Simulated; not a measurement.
**C₄H₂N₂S: single points with varied inputs**

How do the results and run time of C₄H₂N₂S respond when the settings are drawn wide?

The runs use an electronic-structure code, Gaussian basis; the settings change from run to run.

**1. The molecule**

The geometry comes from an earlier relaxation with PBE0-D4 in a triple-zeta def2 set; it is a stationary point, not always the lowest conformer.

SMILES `N#Cc1cscn1`, 9 atoms, charge 0, spin multiplicity 1.

Atoms are counted from 1 here; the program's logs count them from 0.

Bond lengths: N1–C2 1.151 Å, C2–C3 1.424 Å, C3–C4 1.368 Å, C3–N7 1.367 Å, C4–S5 1.696 Å, C4–H8 1.078 Å, S5–C6 1.719 Å, C6–N7 1.293 Å, C6–H9 1.082 Å. Angles: N1–C2–C3 178.5°, C2–C3–C4 123.7°, C2–C3–N7 120.4°, C4–C3–N7 115.9°, C3–C4–S5 109.4°, C3–C4–H8 128.0°, S5–C4–H8 122.6°, C4–S5–C6 89.6°, S5–C6–N7 115.2°, S5–C6–H9 121.0°, N7–C6–H9 123.8°, C3–N7–C6 110.0°.

**2. wB97X/def2-TZVP**

This run has coordinates scaled by 1.05, the search for lower states set to full.

Contents of in.yaml:

```yaml
crystal:
  periodic: [false, false, false]
  atoms:
    - {symbol: N, position_ang: [2.446379, -2.030785, 0.811955]}
    - {symbol: C, position_ang: [1.546325, -1.271720, 0.540216]}
    - {symbol: C, position_ang: [0.431667, -0.347768, 0.166980]}
    - {symbol: C, position_ang: [-0.184796, -0.326143, -1.130710]}
    - {symbol: S, position_ang: [-1.462613, 0.913417, -1.156501]}
    - {symbol: C, position_ang: [-1.087112, 1.316630, 0.562580]}
    - {symbol: N, position_ang: [-0.087564, 0.588997, 1.122616]}
    - {symbol: H, position_ang: [0.060339, -0.969351, -2.029830]}
    - {symbol: H, position_ang: [-1.662634, 2.126732, 1.112695]}
basis:
  gaussian: {orbitals: def2-TZVP}
hamiltonian: {xc: {name: wB97X}}
scf: {lower_state_search: full}
```

Launch:

```
> dft run in.yaml --threads 4 --pin off --events-out ev --progress --plain --max-ram 10444MiB
```

Output:

```text
Functional definition: wB97X
  name "wB97X"
  cite "Chai & Head-Gordon, J. Chem. Phys. 128, 084106 (2008) doi:10.1063/1.2834918"
  cite "Becke, J. Chem. Phys. 107, 8554 (1997) doi:10.1063/1.475007"
  parameter omega = 0.3/bohr
  parameter cx = 0.157706
  parameter cx1 = 0.726479
  parameter cx2 = 1.04760
  parameter cx3 = -5.70635
  parameter cx4 = 13.2794
  parameter css1 = -4.33879
  parameter css2 = 18.2308
  parameter css3 = -31.7430
  parameter css4 = 17.2901
  parameter cos1 = 2.37031
  parameter cos2 = -11.3995
  parameter cos3 = 6.58405
  parameter cos4 = -3.78132
  # The coefficients of nought are those of the uniform gas.
  exchange = spin_sum(e_x_unif_sr(omega)*poly(b97_u_x, 1 - cx, cx1, cx2, cx3, cx4)) + cx*exact_x_sr(omega)
      + exact_x_lr(omega)
  correlation = spin_sum(e_c_pw_same_spin*poly(b97_u_same, 1, css1, css2, css3, css4))
      + integral(e_c_pw_opposite_spin*poly(b97_u_opposite, 1, cos1, cos2, cos3, cos4))
1389 factors; their error is unknown
303 factors; integrals over basis functions are off by at most 1.1e-5 eV
mean field evaluation 1: about -17988.5362 eV, gradient 5.1e1 eV
mean field evaluation 2: about -17985.5974 eV, gradient 6.6e1 eV
mean field evaluation 4: about -17994.5035 eV, gradient 4.5e0 eV
mean field evaluation 8: about -17994.5627 eV, gradient 2.5e-1 eV
mean field evaluation 16: about -17994.5761 eV, gradient 1.7e-3 eV
mean field -17994.57610812 eV, -661.2884748116 hartree, gradient 6.2e-5 eV, S^2 0.000000; 0 other end points of the search recorded, 0 dependent functions left out
reference -17994.57607733 eV, -661.2884736803 hartree; 28, 28 occupied and 207, 207 virtual orbitals, 1389 factors
Total energy: -17994.57607733 eV, -661.2884736803 hartree
```

Run time: 6.5 s. Hardware: 4 threads of Arm Neoverse V2, shared host; peak memory 0.59 GiB.

**3. wPBEh/6-31G**

Options: density fitting with cc-pVTZ-jkfit, the search for lower states set to full.

Contents of in.yaml:

```yaml
crystal:
  periodic: [false, false, false]
  atoms:
    - {symbol: N, position_ang: [2.329884, -1.934081, 0.773291]}
    - {symbol: C, position_ang: [1.472690, -1.211162, 0.514491]}
    - {symbol: C, position_ang: [0.411111, -0.331208, 0.159029]}
    - {symbol: C, position_ang: [-0.175996, -0.310613, -1.076867]}
    - {symbol: S, position_ang: [-1.392965, 0.869921, -1.101430]}
    - {symbol: C, position_ang: [-1.035345, 1.253934, 0.535790]}
    - {symbol: N, position_ang: [-0.083395, 0.560950, 1.069158]}
    - {symbol: H, position_ang: [0.057466, -0.923191, -1.933171]}
    - {symbol: H, position_ang: [-1.583461, 2.025459, 1.059710]}
basis:
  gaussian: {orbitals: 6-31G, fitting: {mean_field: cc-pVTZ-jkfit}}
hamiltonian: {xc: {name: wPBEh}}
scf: {lower_state_search: full}
```

Same command.

Output (excerpt; [...] marks lines left out):

```text
Functional definition: wPBEh
  name "wPBEh"
  cite "Heyd, Scuseria & Ernzerhof, J. Chem. Phys. 118, 8207 (2003) doi:10.1063/1.1564060"
  cite "Krukau, Vydrov, Izmaylov & Scuseria, J. Chem. Phys. 125, 224106 (2006) doi:10.1063/1.2404663"
  cite "Heyd & Scuseria, J. Chem. Phys. 120, 7274 (2004) doi:10.1063/1.1668634"
  cite "Ernzerhof & Perdew, J. Chem. Phys. 109, 3313 (1998) doi:10.1063/1.476928"
  cite "Perdew, Burke & Ernzerhof, Phys. Rev. Lett. 77, 3865 (1996) doi:10.1103/PhysRevLett.77.3865"
  parent pbe
[...]
655 factors; integrals over basis functions are off by at most 3.1e-3 eV
655 factors; integrals over basis functions are off by at most 1.8e-7 eV
[...]
mean field -17979.61179311 eV, -660.7385463781 hartree, gradient 4.2e-5 eV, S^2 0.000000; 0 other end points of the search recorded, 0 dependent functions left out
reference -17979.61181968 eV, -660.7385473548 hartree; 28, 28 occupied and 43, 43 virtual orbitals, 655 factors
Total energy: -17979.61181968 eV, -660.7385473548 hartree
```

It took 0.75 s on 4 threads of Arm Neoverse V2, shared host.

**4. wPBEh/def2-SVP**

Set apart from the defaults: atoms shaken by 0.03 Å.

Contents of in.yaml:

```yaml
crystal:
  periodic: [false, false, false]
  atoms:
    - {symbol: N, position_ang: [2.341619, -1.922397, 0.750139]}
    - {symbol: C, position_ang: [1.438748, -1.232802, 0.537252]}
    - {symbol: C, position_ang: [0.409286, -0.287998, 0.188387]}
    - {symbol: C, position_ang: [-0.126582, -0.300570, -1.101790]}
    - {symbol: S, position_ang: [-1.391666, 0.889744, -1.089771]}
    - {symbol: C, position_ang: [-1.108755, 1.217656, 0.513344]}
    - {symbol: N, position_ang: [-0.082769, 0.572241, 1.082194]}
    - {symbol: H, position_ang: [0.057239, -0.941862, -1.930374]}
    - {symbol: H, position_ang: [-1.598528, 2.061387, 1.036137]}
basis:
  gaussian: {orbitals: def2-SVP}
hamiltonian: {xc: {name: wPBEh}}
```

The command is unchanged.

Output (excerpt; [...] marks lines left out):

```text
Functional definition: wPBEh
  name "wPBEh"
  cite "Heyd, Scuseria & Ernzerhof, J. Chem. Phys. 118, 8207 (2003) doi:10.1063/1.1564060"
  cite "Krukau, Vydrov, Izmaylov & Scuseria, J. Chem. Phys. 125, 224106 (2006) doi:10.1063/1.2404663"
  cite "Heyd & Scuseria, J. Chem. Phys. 120, 7274 (2004) doi:10.1063/1.1668634"
  cite "Ernzerhof & Perdew, J. Chem. Phys. 109, 3313 (1998) doi:10.1063/1.476928"
  cite "Perdew, Burke & Ernzerhof, Phys. Rev. Lett. 77, 3865 (1996) doi:10.1103/PhysRevLett.77.3865"
  parent pbe
[...]
1300 factors; their error is unknown
89 factors; integrals over basis functions are off by at most 2.2e-7 eV
[...]
mean field -17974.77749259 eV, -660.5608891107 hartree, gradient 5.0e-5 eV, S^2 0.000000; 0 other end points of the search recorded, 0 dependent functions left out
reference -17974.77751980 eV, -660.5608901109 hartree; 28, 28 occupied and 84, 84 virtual orbitals, 1300 factors
Total energy: -17974.77751980 eV, -660.5608901109 hartree
```

Wall time 1.1 s (4 threads of Arm Neoverse V2, shared host).

**5. SPW92/def2-mTZVPP**

Options: high accuracy.

Contents of in.yaml:

```yaml
crystal:
  periodic: [false, false, false]
  atoms:
    - {symbol: N, position_ang: [2.329884, -1.934081, 0.773291]}
    - {symbol: C, position_ang: [1.472690, -1.211162, 0.514491]}
    - {symbol: C, position_ang: [0.411111, -0.331208, 0.159029]}
    - {symbol: C, position_ang: [-0.175996, -0.310613, -1.076867]}
    - {symbol: S, position_ang: [-1.392965, 0.869921, -1.101430]}
    - {symbol: C, position_ang: [-1.035345, 1.253934, 0.535790]}
    - {symbol: N, position_ang: [-0.083395, 0.560950, 1.069158]}
    - {symbol: H, position_ang: [0.057466, -0.923191, -1.933171]}
    - {symbol: H, position_ang: [-1.583461, 2.025459, 1.059710]}
basis:
  gaussian: {orbitals: def2-mTZVPP}
hamiltonian: {xc: {name: SPW92}}
accuracy: high
output: {forces: true}
```

The command is unchanged.

Output (excerpt; [...] marks lines left out):

```text
Functional definition: SPW92
  name "SPW92"
  cite "Dirac, Proc. Camb. Phil. Soc. 26, 376 (1930) doi:10.1017/S0305004100016108"
  cite "Slater, Phys. Rev. 81, 385 (1951) doi:10.1103/PhysRev.81.385"
  cite "Perdew & Wang, Phys. Rev. B 45, 13244 (1992) doi:10.1103/PhysRevB.45.13244"
[...]
3238 factors; integrals over basis functions are off by at most 6.6e-9 eV
[...]
mean field -17898.33596587 eV, -657.7517148179 hartree, gradient 2.8e-8 eV, S^2 0.000000; 0 other end points of the search recorded, 0 dependent functions left out
[...]
reference -17898.33596897 eV, -657.7517149318 hartree; 28, 28 occupied and 133, 133 virtual orbitals, 3238 factors
Total energy: -17898.33596897 eV, -657.7517149318 hartree
Atom 0 at     2.329884    -1.934081     0.773291 Å, force     0.723814    -0.612417     0.215091 eV/Å
Atom 1 at     1.472690    -1.211162     0.514491 Å, force    -0.997550     0.841470    -0.302793 eV/Å
Atom 2 at     0.411111    -0.331208     0.159029 Å, force     0.409285    -0.219779     0.406367 eV/Å
Atom 3 at    -0.175996    -0.310613    -1.076867 Å, force     0.015978     0.064264     0.177499 eV/Å
Atom 4 at    -1.392965     0.869921    -1.101430 Å, force    -0.289824     0.094322    -0.422752 eV/Å
Atom 5 at    -1.035345     1.253934     0.535790 Å, force     0.179618    -0.063632     0.251885 eV/Å
Atom 6 at    -0.083395     0.560950     1.069158 Å, force     0.103902    -0.169088    -0.152554 eV/Å
Atom 7 at     0.057466    -0.923191    -1.933171 Å, force     0.075891    -0.228751    -0.344619 eV/Å
Atom 8 at    -1.583461     2.025459     1.059710 Å, force    -0.221113     0.293611     0.171876 eV/Å
Dipole moment:    -0.783087     0.512268    -0.567226 e Å
```

Wall time 4.5 s (4 threads of Arm Neoverse V2, shared host); peak memory 0.64 GiB.

Largest force 1.340 eV/Å, dipole 5.26 D.

**6. PBE0/STO-3G**

Set apart from the defaults: D3(BJ) dispersion.

in.yaml, as its differences from that of step 5:

```diff
@@ -13,5 +13,4 @@
 basis:
-  gaussian: {orbitals: def2-mTZVPP}
-hamiltonian: {xc: {name: SPW92}}
-accuracy: high
+  gaussian: {orbitals: STO-3G}
+hamiltonian: {xc: {name: PBE0}, dispersion: d3bj}
 output: {forces: true}
```

Same command.

Output (excerpt; [...] marks lines left out):

```text
Functional definition: PBE0
  name "PBE0"
  cite "Adamo & Barone, J. Chem. Phys. 110, 6158 (1999) doi:10.1063/1.478522"
  cite "Perdew, Burke & Ernzerhof, Phys. Rev. Lett. 77, 3865 (1996) doi:10.1103/PhysRevLett.77.3865"
  parent pbe
[...]
553 factors; integrals over basis functions are off by at most 3.1e-5 eV
[...]
mean field -17773.16462358 eV, -653.1517528328 hartree, gradient 1.3e-5 eV, S^2 0.000000; 0 other end points of the search recorded, 0 dependent functions left out
[...]
reference -17773.16463727 eV, -653.1517533361 hartree; 28, 28 occupied and 13, 13 virtual orbitals, 553 factors
Total energy: -17773.39949629 eV, -653.1603842459 hartree
Atom 0 at     2.329884    -1.934081     0.773291 Å, force     4.673893    -3.933479     1.430803 eV/Å
Atom 1 at     1.472690    -1.211162     0.514491 Å, force    -3.672649     3.102074    -1.099878 eV/Å
Atom 2 at     0.411111    -0.331208     0.159029 Å, force     0.696537    -1.322643    -1.425855 eV/Å
Atom 3 at    -0.175996    -0.310613    -1.076867 Å, force     0.075240    -0.185721    -0.250696 eV/Å
Atom 4 at    -1.392965     0.869921    -1.101430 Å, force    -1.375395     0.665627    -1.519073 eV/Å
Atom 5 at    -1.035345     1.253934     0.535790 Å, force    -1.394563     1.078487    -0.638580 eV/Å
Atom 6 at    -0.083395     0.560950     1.069158 Å, force     1.152895     0.495026     3.619685 eV/Å
Atom 7 at     0.057466    -0.923191    -1.933171 Å, force     0.135957    -0.310288    -0.395336 eV/Å
Atom 8 at    -1.583461     2.025459     1.059710 Å, force    -0.291917     0.410917     0.278930 eV/Å
Dipole moment:    -0.742556     0.448199    -0.621651 e Å
```

Run time: 0.55 s. Hardware: 4 threads of Arm Neoverse V2, shared host.

Largest force 6.274 eV/Å, dipole 5.13 D.

**7. B2GP-PLYP/cc-pVTZ-DK**

This run has a point charge of 1.00 e beside it.

in.yaml, as its differences from that of step 6:

```diff
@@ -13,4 +13,3 @@
 basis:
-  gaussian: {orbitals: STO-3G}
-hamiltonian: {xc: {name: PBE0}, dispersion: d3bj}
-output: {forces: true}
+  gaussian: {orbitals: cc-pVTZ-DK, point_charges: [{charge: 1.00, position_ang: [7.229, -0.207, 0.298]}]}
+hamiltonian: {xc: {name: B2GP-PLYP}}
```

The command is unchanged.

Output (excerpt; [...] marks lines left out):

```text
Functional definition: B2GP-PLYP
  name "B2GP-PLYP"
  cite "Karton, Tarnopolsky, Lamère, Schatz & Martin, J. Phys. Chem. A 112, 12868 (2008) doi:10.1021/jp801805p"
  cite "Becke, Phys. Rev. A 38, 3098 (1988) doi:10.1103/PhysRevA.38.3098"
  cite "Lee, Yang & Parr, Phys. Rev. B 37, 785 (1988) doi:10.1103/PhysRevB.37.785"
[...]
1433 factors; integrals over basis functions are off by at most 9.5e-4 eV
[...]
mean field -18005.60298998 eV, -661.6937052459 hartree, gradient 8.2e-6 eV, S^2 0.000000; 0 other end points of the search recorded, 0 dependent functions left out
11 core orbitals not correlated: weight in the atoms' cores, before any rotation towards them, 1.000 or more for the frozen orbitals, at most 0.000 for the correlated occupied ones
reference -18005.60310934 eV, -661.6937096321 hartree; 17, 17 occupied and 214, 214 virtual orbitals, 1433 factors
second order -37.13602143 eV of doubles, -0.00000000 eV of singles
Total energy: -18018.97207706 eV, -662.1850101338 hartree
Relativity: scalar
```

Run time: 5.5 s. Hardware: 4 threads of Arm Neoverse V2, shared host; peak memory 0.64 GiB.

**8. SVWN5/6-31G**

This run has atoms shaken by 0.08 Å, the search for lower states set to full.

Contents of in.yaml:

```yaml
crystal:
  periodic: [false, false, false]
  atoms:
    - {symbol: N, position_ang: [2.419793, -1.882735, 0.627027]}
    - {symbol: C, position_ang: [1.529264, -1.138795, 0.497850]}
    - {symbol: C, position_ang: [0.416617, -0.270376, 0.195874]}
    - {symbol: C, position_ang: [-0.079582, -0.292151, -1.103108]}
    - {symbol: S, position_ang: [-1.350245, 0.747807, -1.185928]}
    - {symbol: C, position_ang: [-0.989668, 1.284041, 0.405878]}
    - {symbol: N, position_ang: [-0.075162, 0.546491, 1.045787]}
    - {symbol: H, position_ang: [0.058945, -0.882029, -1.953054]}
    - {symbol: H, position_ang: [-1.598311, 2.107293, 1.153513]}
basis:
  gaussian: {orbitals: 6-31G}
hamiltonian: {xc: {name: SVWN5}}
scf: {lower_state_search: full}
output: {forces: true}
```

The command is unchanged.

Output (excerpt; [...] marks lines left out):

```text
Functional definition: SVWN5
  name "SVWN5"
  cite "Dirac, Proc. Camb. Phil. Soc. 26, 376 (1930) doi:10.1017/S0305004100016108"
  cite "Slater, Phys. Rev. 81, 385 (1951) doi:10.1103/PhysRev.81.385"
  cite "Vosko, Wilk & Nusair, Can. J. Phys. 58, 1200 (1980) doi:10.1139/p80-159"
[...]
976 factors; integrals over basis functions are off by at most 2.2e-4 eV
[...]
mean field -17890.77773105 eV, -657.4739548115 hartree, gradient 2.9e-5 eV, S^2 0.000000; 0 other end points of the search recorded, 0 dependent functions left out
[...]
reference -17890.77775517 eV, -657.4739556979 hartree; 28, 28 occupied and 43, 43 virtual orbitals, 976 factors
Total energy: -17890.77775517 eV, -657.4739556979 hartree
Atom 0 at     2.419793    -1.882735     0.627027 Å, force     1.085590    -0.821775     0.291986 eV/Å
Atom 1 at     1.529264    -1.138795     0.497850 Å, force    -1.665709     1.152878    -0.342132 eV/Å
Atom 2 at     0.416617    -0.270376     0.195874 Å, force     4.312965    -4.995486    -3.052740 eV/Å
Atom 3 at    -0.079582    -0.292151    -1.103108 Å, force     1.232903    -1.288890     1.379338 eV/Å
Atom 4 at    -1.350245     0.747807    -1.185928 Å, force    -3.089261     2.857518    -1.621224 eV/Å
Atom 5 at    -0.989668     1.284041     0.405878 Å, force    -2.046989     2.892522     5.836782 eV/Å
Atom 6 at    -0.075162     0.546491     1.045787 Å, force    -2.225660     3.839761     1.512821 eV/Å
Atom 7 at     0.058945    -0.882029    -1.953054 Å, force     0.963952    -1.363059    -1.140863 eV/Å
Atom 8 at    -1.598311     2.107293     1.153513 Å, force     1.432210    -2.273469    -2.863968 eV/Å
Dipole moment:    -0.784072     0.446638    -0.530524 e Å
```

It took 0.65 s on 4 threads of Arm Neoverse V2, shared host.

Largest force 7.272 eV/Å, dipole 5.03 D.

**9. B2PLYP/STO-3G**

Contents of in.yaml:

```yaml
crystal:
  periodic: [false, false, false]
  atoms:
    - {symbol: N, position_ang: [2.329884, -1.934081, 0.773291]}
    - {symbol: C, position_ang: [1.472690, -1.211162, 0.514491]}
    - {symbol: C, position_ang: [0.411111, -0.331208, 0.159029]}
    - {symbol: C, position_ang: [-0.175996, -0.310613, -1.076867]}
    - {symbol: S, position_ang: [-1.392965, 0.869921, -1.101430]}
    - {symbol: C, position_ang: [-1.035345, 1.253934, 0.535790]}
    - {symbol: N, position_ang: [-0.083395, 0.560950, 1.069158]}
    - {symbol: H, position_ang: [0.057466, -0.923191, -1.933171]}
    - {symbol: H, position_ang: [-1.583461, 2.025459, 1.059710]}
basis:
  gaussian: {orbitals: STO-3G}
hamiltonian: {xc: {name: B2PLYP}}
output: {forces: true}
```

Same command.

Output (excerpt; [...] marks lines left out):

```text
Functional definition: B2PLYP
  name "B2PLYP"
  cite "Grimme, J. Chem. Phys. 124, 034108 (2006) doi:10.1063/1.2148954"
  cite "Becke, Phys. Rev. A 38, 3098 (1988) doi:10.1103/PhysRevA.38.3098"
  cite "Lee, Yang & Parr, Phys. Rev. B 37, 785 (1988) doi:10.1103/PhysRevB.37.785"
[...]
553 factors; integrals over basis functions are off by at most 3.1e-5 eV
[...]
mean field -17765.07840367 eV, -652.8545897323 hartree, gradient 5.3e-6 eV, S^2 0.000000; 0 other end points of the search recorded, 0 dependent functions left out
11 core orbitals not correlated: weight in the atoms' cores, before any rotation towards them, 1.000 or more for the frozen orbitals, at most 0.000 for the correlated occupied ones
reference -17765.07851143 eV, -652.8545936923 hartree; 17, 17 occupied and 13, 13 virtual orbitals, 553 factors
second order -14.72877426 eV of doubles, -0.00000000 eV of singles
[...]
Total energy: -17769.05528048 eV, -653.0007372593 hartree
Atom 0 at     2.329884    -1.934081     0.773291 Å, force     5.588623    -4.705390     1.705914 eV/Å
Atom 1 at     1.472690    -1.211162     0.514491 Å, force    -4.161029     3.530211    -1.210725 eV/Å
Atom 2 at     0.411111    -0.331208     0.159029 Å, force     0.675290    -1.345252    -1.522745 eV/Å
Atom 3 at    -0.175996    -0.310613    -1.076867 Å, force     0.173246    -0.408103    -0.532602 eV/Å
Atom 4 at    -1.392965     0.869921    -1.101430 Å, force    -1.805984     0.911769    -1.910329 eV/Å
Atom 5 at    -1.035345     1.253934     0.535790 Å, force    -1.732023     1.436355    -0.577446 eV/Å
Atom 6 at    -0.083395     0.560950     1.069158 Å, force     1.428402     0.474807     4.176311 eV/Å
Atom 7 at     0.057466    -0.923191    -1.933171 Å, force     0.163757    -0.365098    -0.456877 eV/Å
Atom 8 at    -1.583461     2.025459     1.059710 Å, force    -0.330284     0.470701     0.328498 eV/Å
Dipole moment:    -0.730009     0.439173    -0.614387 e Å
```

Run time: 1.2 s. Hardware: 4 threads of Arm Neoverse V2, shared host.

Largest force 7.502 eV/Å, dipole 5.05 D.

**10. PBEsol/def2-mTZVPP**

Options: high accuracy.

in.yaml, as its differences from that of step 9:

```diff
@@ -13,4 +13,4 @@
 basis:
-  gaussian: {orbitals: STO-3G}
-hamiltonian: {xc: {name: B2PLYP}}
-output: {forces: true}
+  gaussian: {orbitals: def2-mTZVPP}
+hamiltonian: {xc: {name: PBEsol}}
+accuracy: high
```

The command is unchanged.

Output:

```text
Functional definition: PBEsol
  name "PBEsol"
  cite "Perdew et al., Phys. Rev. Lett. 100, 136406 (2008) doi:10.1103/PhysRevLett.100.136406"
  cite "Perdew, Burke & Ernzerhof, Phys. Rev. Lett. 77, 3865 (1996) doi:10.1103/PhysRevLett.77.3865"
  parent pbesol
  exchange = pbesol_x
  correlation = pbesol_c
3238 factors; integrals over basis functions are off by at most 6.6e-9 eV
mean field evaluation 1: about -17920.7643 eV, gradient 8.6e1 eV
mean field evaluation 2: about -17796.1328 eV, gradient 2.2e2 eV
mean field evaluation 4: about -17935.0441 eV, gradient 4.0e1 eV
mean field evaluation 8: about -17938.5075 eV, gradient 1.5e0 eV
mean field evaluation 16: about -17938.5103 eV, gradient 1.3e-3 eV
mean field -17938.51025976 eV, -659.2280928874 hartree, gradient 7.6e-8 eV, S^2 0.000000; 0 other end points of the search recorded, 0 dependent functions left out
reference -17938.51026298 eV, -659.2280930054 hartree; 28, 28 occupied and 133, 133 virtual orbitals, 3238 factors
Total energy: -17938.51026298 eV, -659.2280930054 hartree
```

Wall time 4.3 s (4 threads of Arm Neoverse V2, shared host); peak memory 0.64 GiB.

**11. All runs side by side**

```tsv
level	charge	multiplicity	geometry	functions	energy (eV)	time
wB97X/def2-TZVP	0	1	scaled	235	-17994.576	6.5 s
wPBEh/6-31G	0	1	relaxed	71	-17979.612	0.75 s
wPBEh/def2-SVP	0	1	shaken	112	-17974.778	1.1 s
SPW92/def2-mTZVPP	0	1	relaxed	161	-17898.336	4.5 s
PBE0/STO-3G	0	1	relaxed	41	-17773.399	0.55 s
B2GP-PLYP/cc-pVTZ-DK	0	1	relaxed, point charge	242	-18018.972	5.5 s
SVWN5/6-31G	0	1	shaken	71	-17890.778	0.65 s
B2PLYP/STO-3G	0	1	relaxed	41	-17769.055	1.2 s
PBEsol/def2-mTZVPP	0	1	relaxed	161	-17938.510	4.3 s
```

**12. Results**

```
                                         quantity                   value
                                             runs                       9
                                         quickest     PBE0/STO-3G, 0.55 s
                                          slowest  wB97X/def2-TZVP, 6.5 s
spread of total energies, same state and geometry                210.6 eV
                  dipole, same state and geometry          5.05 to 5.26 D
```

What this shows: wB97X/def2-TZVP took 12 times as long as PBE0/STO-3G. The jobs differ in tasks and options as well as level. Total energies at one charge and spin differ by 211 eV between levels, so only differences within one level mean anything. At the PBE0-D4/def2-TZVP geometry and in the same state, runs without warnings or point charges leave forces up to 7.50 eV/Å (B2PLYP/STO-3G). At that geometry and state the dipole changes by 4 % between the lowest and highest value.
